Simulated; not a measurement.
# GaH7OSi2: a spread of methods and bases

How do the results and run time of GaH7OSi2 respond when the settings are drawn wide?

Method: the settings change from run to run; program: unnamed code, Gaussian basis.

## 1. The relaxed structure

The geometry comes from an earlier relaxation with PBE0-D4 in a triple-zeta def2 set; it is a stationary point, not always the lowest conformer.

11 atoms, charge 0, spin multiplicity 1.

Atoms are counted from 1 here; the program's logs count them from 0.

Bond lengths: Si1–O2 1.626 Å, Si1–H5 1.481 Å, Si1–H6 1.481 Å, Si1–H7 1.526 Å, O2–Si3 1.679 Å, Si3–Ga4 2.433 Å, Si3–H8 1.489 Å, Si3–H9 1.489 Å, Ga4–H10 1.573 Å, Ga4–H11 1.573 Å. Angles: O2–Si1–H5 112.2°, O2–Si1–H6 112.1°, O2–Si1–H7 107.7°, H5–Si1–H6 111.2°, H5–Si1–H7 106.6°, H6–Si1–H7 106.6°, Si1–O2–Si3 124.4°, O2–Si3–Ga4 101.1°, O2–Si3–H8 107.7°, O2–Si3–H9 107.7°, Ga4–Si3–H8 116.4°, Ga4–Si3–H9 116.5°, H8–Si3–H9 106.8°, Si3–Ga4–H10 120.6°, Si3–Ga4–H11 120.5°, H10–Ga4–H11 118.7°.

## 2. wB97X/def2-TZVPP

Options: unrestricted orbitals.

Contents of in.yaml:

```yaml
crystal:
  periodic: [false, false, false]
  atoms:
    - {symbol: Si, position_ang: [-0.948631, 1.378047, 0.165338]}
    - {symbol: O, position_ang: [0.674502, 1.300071, 0.224070]}
    - {symbol: Si, position_ang: [1.562926, -0.113270, 0.044021]}
    - {symbol: Ga, position_ang: [-0.213930, -1.746594, -0.263462]}
    - {symbol: H, position_ang: [-1.428848, 2.190101, -0.976002]}
    - {symbol: H, position_ang: [-1.531070, 1.851209, 1.441817]}
    - {symbol: H, position_ang: [-1.472844, -0.037528, -0.056091]}
    - {symbol: H, position_ang: [2.491657, 0.077953, -1.104564]}
    - {symbol: H, position_ang: [2.409193, -0.274387, 1.258951]}
    - {symbol: H, position_ang: [-0.722505, -2.116274, -1.705128]}
    - {symbol: H, position_ang: [-0.820461, -2.509317, 0.971050]}
basis:
  gaussian: {orbitals: def2-TZVPP}
magnetization: {spin_polarized: true, initial_magnetization: 0}
hamiltonian: {xc: {name: wB97X}}
```

Run with:

```bash
dft run in.yaml --threads 4 --pin off --events-out ev --progress --plain --max-ram 10444MiB
```

The program printed:

```text
Functional definition: wB97X
  name "wB97X"
  cite "Chai & Head-Gordon, J. Chem. Phys. 128, 084106 (2008) doi:10.1063/1.2834918"
  cite "Becke, J. Chem. Phys. 107, 8554 (1997) doi:10.1063/1.475007"
  parameter omega = 0.3/bohr
  parameter cx = 0.157706
  parameter cx1 = 0.726479
  parameter cx2 = 1.04760
  parameter cx3 = -5.70635
  parameter cx4 = 13.2794
  parameter css1 = -4.33879
  parameter css2 = 18.2308
  parameter css3 = -31.7430
  parameter css4 = 17.2901
  parameter cos1 = 2.37031
  parameter cos2 = -11.3995
  parameter cos3 = 6.58405
  parameter cos4 = -3.78132
  # The coefficients of nought are those of the uniform gas.
  exchange = spin_sum(e_x_unif_sr(omega)*poly(b97_u_x, 1 - cx, cx1, cx2, cx3, cx4)) + cx*exact_x_sr(omega)
      + exact_x_lr(omega)
  correlation = spin_sum(e_c_pw_same_spin*poly(b97_u_same, 1, css1, css2, css3, css4))
      + integral(e_c_pw_opposite_spin*poly(b97_u_opposite, 1, cos1, cos2, cos3, cos4))
1549 factors; their error is unknown
359 factors; integrals over basis functions are off by at most 8.9e-6 eV
mean field evaluation 1: about -70293.1268 eV, gradient 3.9e1 eV
mean field evaluation 2: about -70290.6074 eV, gradient 4.9e1 eV
mean field evaluation 4: about -70297.7926 eV, gradient 1.3e0 eV
mean field evaluation 8: about -70297.9183 eV, gradient 1.4e-1 eV
mean field evaluation 16: about -70297.9184 eV, gradient 5.9e-5 eV
mean field -70297.91842283 eV, -2583.4008523983 hartree, gradient 5.9e-5 eV, S^2 0.000000; 0 other end points of the search recorded, 0 dependent functions left out
reference -70297.91837834 eV, -2583.4008507635 hartree; 37, 37 occupied and 224, 224 virtual orbitals, 1549 factors
Total energy: -70297.91837834 eV, -2583.4008507635 hartree
```

Wall time 15 s (4 threads of Intel Xeon at 2.60GHz, shared host); peak memory 1.4 GiB.

⟨S²⟩ 0.000.

## 3. SVWN5/def2-mTZVPP

Set apart from the defaults: charge +1, multiplicity 2, the search for lower states set to full.

Changes to in.yaml since step 2:

```diff
@@ -15,4 +15,7 @@
 basis:
-  gaussian: {orbitals: def2-TZVPP}
-magnetization: {spin_polarized: true, initial_magnetization: 0}
-hamiltonian: {xc: {name: wB97X}}
+  gaussian: {orbitals: def2-mTZVPP}
+total_charge: 1
+magnetization: {spin_polarized: true, initial_magnetization: 1}
+hamiltonian: {xc: {name: SVWN5}}
+scf: {lower_state_search: full}
+output: {forces: true}
```

The command is unchanged.

The program printed (excerpt; [...] marks lines left out):

```text
Functional definition: SVWN5
  name "SVWN5"
  cite "Dirac, Proc. Camb. Phil. Soc. 26, 376 (1930) doi:10.1017/S0305004100016108"
  cite "Slater, Phys. Rev. 81, 385 (1951) doi:10.1103/PhysRev.81.385"
  cite "Vosko, Wilk & Nusair, Can. J. Phys. 58, 1200 (1980) doi:10.1139/p80-159"
[...]
1420 factors; their error is unknown
[...]
mean field -70126.57349089 eV, -2577.1040422914 hartree, gradient 1.5e-5 eV, S^2 0.751055; 16 other end points of the search recorded, 0 dependent functions left out
[...]
reference -70126.57354098 eV, -2577.1040441323 hartree; 37, 36 occupied and 112, 113 virtual orbitals, 1420 factors
Total energy: -70126.57354098 eV, -2577.1040441323 hartree
Atom 0 at    -0.948631     1.378047     0.165338 Å, force    -1.587754     1.039922     0.078403 eV/Å
Atom 1 at     0.674502     1.300071     0.224070 Å, force     1.290985    -1.921227    -0.230110 eV/Å
Atom 2 at     1.562926    -0.113270     0.044021 Å, force     1.388070     2.556009     0.442917 eV/Å
Atom 3 at    -0.213930    -1.746594    -0.263462 Å, force    -1.863720    -0.702072    -0.177736 eV/Å
Atom 4 at    -1.428848     2.190101    -0.976002 Å, force     0.066361    -0.071012    -0.182207 eV/Å
Atom 5 at    -1.531070     1.851209     1.441817 Å, force     0.050605    -0.121387     0.160390 eV/Å
Atom 6 at    -1.472844    -0.037528    -0.056091 Å, force     0.231783    -0.688672    -0.090252 eV/Å
Atom 7 at     2.491657     0.077953    -1.104564 Å, force    -0.262023    -0.346811    -0.482147 eV/Å
Atom 8 at     2.409193    -0.274387     1.258951 Å, force    -0.289250    -0.465480     0.334944 eV/Å
Atom 9 at    -0.722505    -2.116274    -1.705128 Å, force     0.498393     0.404450    -0.225560 eV/Å
Atom 10 at    -0.820461    -2.509317     0.971050 Å, force     0.476550     0.316280     0.371359 eV/Å
Dipole moment:     0.153758    -0.120073    -0.013536 e Å
```

Run time: 13 s. Hardware: 4 threads of Intel Xeon at 2.60GHz, shared host; peak memory 0.46 GiB.

Largest force 2.942 eV/Å, ⟨S²⟩ 0.751.

## 4. PBE0-DH/def2-TZVPD

This run has atoms shaken by 0.15 Å, a point charge of 2.00 e beside it.

Contents of in.yaml:

```yaml
crystal:
  periodic: [false, false, false]
  atoms:
    - {symbol: Si, position_ang: [-0.891155, 1.391086, 0.244707]}
    - {symbol: O, position_ang: [0.429605, 1.272869, 0.134649]}
    - {symbol: Si, position_ang: [1.714281, -0.231393, 0.063753]}
    - {symbol: Ga, position_ang: [-0.058359, -1.664194, -0.230777]}
    - {symbol: H, position_ang: [-1.305011, 1.914377, -1.078792]}
    - {symbol: H, position_ang: [-1.590843, 1.959327, 1.476708]}
    - {symbol: H, position_ang: [-1.795141, -0.065535, -0.149748]}
    - {symbol: H, position_ang: [2.639447, 0.084454, -1.236603]}
    - {symbol: H, position_ang: [2.196451, -0.386078, 1.649617]}
    - {symbol: H, position_ang: [-0.789484, -2.075491, -1.656697]}
    - {symbol: H, position_ang: [-0.865296, -2.320444, 0.791823]}
basis:
  gaussian: {orbitals: def2-TZVPD, point_charges: [{charge: 2.00, position_ang: [6.175, 0.506, 0.104]}]}
hamiltonian: {xc: {name: PBE0-DH}}
output: {forces: true}
```

The command is unchanged.

The program printed (excerpt; [...] marks lines left out):

```text
Functional definition: PBE0-DH
  name "PBE0-DH"
  cite "Brémond & Adamo, J. Chem. Phys. 135, 024106 (2011) doi:10.1063/1.3604569"
  cite "Perdew, Burke & Ernzerhof, Phys. Rev. Lett. 77, 3865 (1996) doi:10.1103/PhysRevLett.77.3865"
[...]
1654 factors; integrals over basis functions are off by at most 1.6e-3 eV
[...]
a density is far from that of the atoms, so the factors are made again for it
1710 factors; integrals over basis functions are off by at most 1.6e-3 eV
[...]
mean field -70269.67507840 eV, -2582.3629286347 hartree, gradient 3.1e-6 eV, S^2 0.000000; 4 other end points of the search recorded, 0 dependent functions left out; unrestricted orbitals would lower it
20 core orbitals not correlated: weight in the atoms' cores, before any rotation towards them, 1.000 or more for the frozen orbitals, at most 0.000 for the correlated occupied ones
[...]
Atom 1 at     0.429605     1.272869     0.134649 Å, force    26.068836    -5.532382    -0.768170 eV/Å
Atom 2 at     1.714281    -0.231393     0.063753 Å, force     0.817848     3.285074     0.444635 eV/Å
Atom 3 at    -0.058359    -1.664194    -0.230777 Å, force    -2.413691    -0.396804    -2.371359 eV/Å
Atom 4 at    -1.305011     1.914377    -1.078792 Å, force    -0.627187     0.608603     0.170683 eV/Å
Atom 5 at    -1.590843     1.959327     1.476708 Å, force     0.586518    -0.440196    -0.637465 eV/Å
Atom 6 at    -1.795141    -0.065535    -0.149748 Å, force     1.537615     0.570543     0.783548 eV/Å
Atom 7 at     2.639447     0.084454    -1.236603 Å, force    -0.403284    -0.191265     1.833522 eV/Å
Atom 8 at     2.196451    -0.386078     1.649617 Å, force     0.178268     0.559203    -2.291164 eV/Å
Atom 9 at    -0.789484    -2.075491    -1.656697 Å, force     1.115241     0.658206     0.510399 eV/Å
Atom 10 at    -0.865296    -2.320444     0.791823 Å, force    -0.297528    -0.633206     1.859083 eV/Å
Dipole moment:    -1.942275    -0.522490     0.046404 e Å
```

It took 39 s on 4 threads of Intel Xeon at 2.60GHz, shared host; peak memory 0.94 GiB.

Largest force 26.660 eV/Å, dipole 9.66 D.

## 5. PBE-QIDH/aug-cc-pVDZ

Set apart from the defaults: multiplicity 3, a point charge of 2.00 e beside it.

Contents of in.yaml:

```yaml
crystal:
  periodic: [false, false, false]
  atoms:
    - {symbol: Si, position_ang: [-0.948631, 1.378047, 0.165338]}
    - {symbol: O, position_ang: [0.674502, 1.300071, 0.224070]}
    - {symbol: Si, position_ang: [1.562926, -0.113270, 0.044021]}
    - {symbol: Ga, position_ang: [-0.213930, -1.746594, -0.263462]}
    - {symbol: H, position_ang: [-1.428848, 2.190101, -0.976002]}
    - {symbol: H, position_ang: [-1.531070, 1.851209, 1.441817]}
    - {symbol: H, position_ang: [-1.472844, -0.037528, -0.056091]}
    - {symbol: H, position_ang: [2.491657, 0.077953, -1.104564]}
    - {symbol: H, position_ang: [2.409193, -0.274387, 1.258951]}
    - {symbol: H, position_ang: [-0.722505, -2.116274, -1.705128]}
    - {symbol: H, position_ang: [-0.820461, -2.509317, 0.971050]}
basis:
  gaussian: {orbitals: aug-cc-pVDZ, point_charges: [{charge: 2.00, position_ang: [5.145, 0.438, -0.783]}]}
magnetization: {spin_polarized: true, initial_magnetization: 2}
hamiltonian: {xc: {name: PBE-QIDH}}
output: {forces: true}
```

Same command.

The program printed (excerpt; [...] marks lines left out):

```text
Functional definition: PBE-QIDH
  name "PBE-QIDH"
  cite "Brémond, Sancho-García, Pérez-Jiménez & Adamo, J. Chem. Phys. 141, 031101 (2014) doi:10.1063/1.4890314"
  cite "Perdew, Burke & Ernzerhof, Phys. Rev. Lett. 77, 3865 (1996) doi:10.1103/PhysRevLett.77.3865"
[...]
1770 factors; integrals over basis functions are off by at most 5.6e-4 eV
[...]
mean field -70260.11231473 eV, -2582.0115035516 hartree, gradient 2.5e-6 eV, S^2 2.013158; 4 other end points of the search recorded, 0 dependent functions left out
20 core orbitals not correlated: weight in the atoms' cores, before any rotation towards them, 1.000 or more for the frozen orbitals, at most 0.000 for the correlated occupied ones
reference -70260.11234945 eV, -2582.0115048277 hartree; 18, 16 occupied and 138, 140 virtual orbitals, 1770 factors
second order -15.51069013 eV of doubles, -0.00000000 eV of singles
[...]
Atom 1 at     0.674502     1.300071     0.224070 Å, force     3.626354    -1.487720    -0.479693 eV/Å
Atom 2 at     1.562926    -0.113270     0.044021 Å, force     3.734674     1.954568    -0.080899 eV/Å
Atom 3 at    -0.213930    -1.746594    -0.263462 Å, force    -2.833700    -1.275705    -0.284011 eV/Å
Atom 4 at    -1.428848     2.190101    -0.976002 Å, force     0.209697    -0.180520    -0.060986 eV/Å
Atom 5 at    -1.531070     1.851209     1.441817 Å, force     0.137170    -0.245742    -0.103046 eV/Å
Atom 6 at    -1.472844    -0.037528    -0.056091 Å, force     0.375296    -0.578022     0.028037 eV/Å
Atom 7 at     2.491657     0.077953    -1.104564 Å, force    -0.073387    -0.210669     0.048850 eV/Å
Atom 8 at     2.409193    -0.274387     1.258951 Å, force    -0.094103    -0.259442     0.114953 eV/Å
Atom 9 at    -0.722505    -2.116274    -1.705128 Å, force     0.926166     0.469122    -0.224318 eV/Å
Atom 10 at    -0.820461    -2.509317     0.971050 Å, force     0.667885     0.414388     0.302304 eV/Å
Dipole moment:    -4.603195    -0.971274     0.781363 e Å
```

Run time: 32 s. Hardware: 4 threads of Intel Xeon at 2.60GHz, shared host; peak memory 1.1 GiB.

Largest force 4.216 eV/Å, dipole 22.91 D, ⟨S²⟩ 2.013.

## 6. wB97X-V/def2-mTZVPP

Changes to in.yaml since step 5:

```diff
@@ -15,5 +15,4 @@
 basis:
-  gaussian: {orbitals: aug-cc-pVDZ, point_charges: [{charge: 2.00, position_ang: [5.145, 0.438, -0.783]}]}
-magnetization: {spin_polarized: true, initial_magnetization: 2}
-hamiltonian: {xc: {name: PBE-QIDH}}
+  gaussian: {orbitals: def2-mTZVPP}
+hamiltonian: {xc: {name: wB97X-V}}
 output: {forces: true}
```

Launched as before.

The program printed (excerpt; [...] marks lines left out):

```text
Functional definition: wB97X-V
  name "wB97X-V"
  cite "Mardirossian & Head-Gordon, Phys. Chem. Chem. Phys. 16, 9904 (2014) doi:10.1039/C3CP54374A"
  cite "Becke, J. Chem. Phys. 107, 8554 (1997) doi:10.1063/1.475007"
  cite "Vydrov & Van Voorhis, J. Chem. Phys. 133, 244103 (2010) doi:10.1063/1.3521275"
[...]
      + integral(e_c_pw_opposite_spin*poly(b97_u_opposite, cos0, cos1)) + vv10(b, c)
1387 factors; integrals over basis functions are off by at most 1.4e-3 eV
427 factors; integrals over basis functions are off by at most 3.3e-6 eV
[...]
mean field -70288.87779069 eV, -2583.0686152953 hartree, gradient 3.4e-5 eV, S^2 0.000000; 0 other end points of the search recorded, 0 dependent functions left out
[...]
reference -70288.87778804 eV, -2583.0686151979 hartree; 37, 37 occupied and 112, 112 virtual orbitals, 1387 factors
Total energy: -70288.87778804 eV, -2583.0686151979 hartree
[...]
Atom 1 at     0.674502     1.300071     0.224070 Å, force     0.126156     0.120017     0.022795 eV/Å
Atom 2 at     1.562926    -0.113270     0.044021 Å, force     0.252769    -0.234140    -0.028078 eV/Å
Atom 3 at    -0.213930    -1.746594    -0.263462 Å, force     0.018528    -0.106562    -0.012528 eV/Å
Atom 4 at    -1.428848     2.190101    -0.976002 Å, force     0.013091    -0.020281     0.038908 eV/Å
Atom 5 at    -1.531070     1.851209     1.441817 Å, force     0.016156    -0.010111    -0.042059 eV/Å
Atom 6 at    -1.472844    -0.037528    -0.056091 Å, force    -0.005892     0.119529     0.016924 eV/Å
Atom 7 at     2.491657     0.077953    -1.104564 Å, force    -0.033167    -0.009504     0.044564 eV/Å
Atom 8 at     2.409193    -0.274387     1.258951 Å, force    -0.031953     0.003163    -0.047164 eV/Å
Atom 9 at    -0.722505    -2.116274    -1.705128 Å, force     0.026016     0.017538     0.085344 eV/Å
Atom 10 at    -0.820461    -2.509317     0.971050 Å, force     0.030508     0.039262    -0.074735 eV/Å
Dipole moment:    -0.097897     0.112231     0.011381 e Å
```

It took 7 s on 4 threads of Intel Xeon at 2.60GHz, shared host; peak memory 0.57 GiB.

Largest force 0.420 eV/Å, dipole 0.72 D.

(Part 1 of 2 ends here.)
